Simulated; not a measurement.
**Ce in [Xe] 4f1 5d1 6s2: an all-electron calculation**

What are the levels of neutral cerium, how large are its shells, and how does its energy divide?

The numbers are computed with a radial shooting solver on a logarithmic mesh, Libxc functionals (scalar-relativistic Kohn-Sham, B86b exchange with PBE correlation, spin-polarised, spherical densities, finite nucleus; open shells are filled with parallel spins first), except any that are marked as measured or tabulated.

**1. The atom as given**

| Item | Value |
| --- | --- |
| element | cerium (Z = 58) |
| charge | 0 |
| electrons | 58 |
| configuration | [Xe] 4f1 5d1 6s2 |
| nuclear rms radius | 4.8771 fm |

The outer shells:

Ce
```
[Xe] core
4f [↑ ][  ][  ][  ][  ][  ][  ]
5d [↑ ][  ][  ][  ][  ]
6s [↑↓]
```

**2. Self-consistent calculation**

The run's settings:

```text
Z 58
configuration [Xe] 4f1 5d1 6s2 6p0 7s0
relativity scalar-relativistic
functional b86_mgc,pbe
spin polarised
nucleus finite rms 4.8771 fm
c 137.035999084
```

Run with:

```
$ python run_ks.py task.json out
```

This one command runs every case of the session in turn.

What does the calculation give?

**Answer**, as computed:

| quantity | value |
| --- | --- |
| total energy | -8860.9190 hartree |
| exchange-correlation share of it | 2.37 % |
| −T/E | 1.0598 |
| highest occupied level | 5d up, -3.337 eV |
| most extended occupied level | 6s down, <r> = 4.41 bohr |
| radius at density 0.001 e/bohr³ | 5.43 bohr |
| maxima of the radial density | 4 |
| ionisation energy, NIST | 5.539 (exp.) eV |

**Reading.** The radial density shows 4 maxima for 6 occupied principal shells; where shells overlap, one shows as a shoulder or not at all. Relativity lifts −T/E to 1.060. Minus the highest eigenvalue, 3.337 eV, is 60 % of the tabulated ionisation energy (5.539 eV); the potential of a semilocal functional falls off too fast, so its top eigenvalue is too shallow. Open shells are spherical and high-spin; term and fine-structure splittings are not resolved. Spin-orbit splitting is averaged out at the scalar-relativistic level.

**Sources of the measured values.**

NIST reports: ionisation energy of Ce 5.5386 eV.

The run behind this took 0.38 s (wall time) on one thread of Arm Neoverse N1. The host was shared with other jobs, which can slow a run.
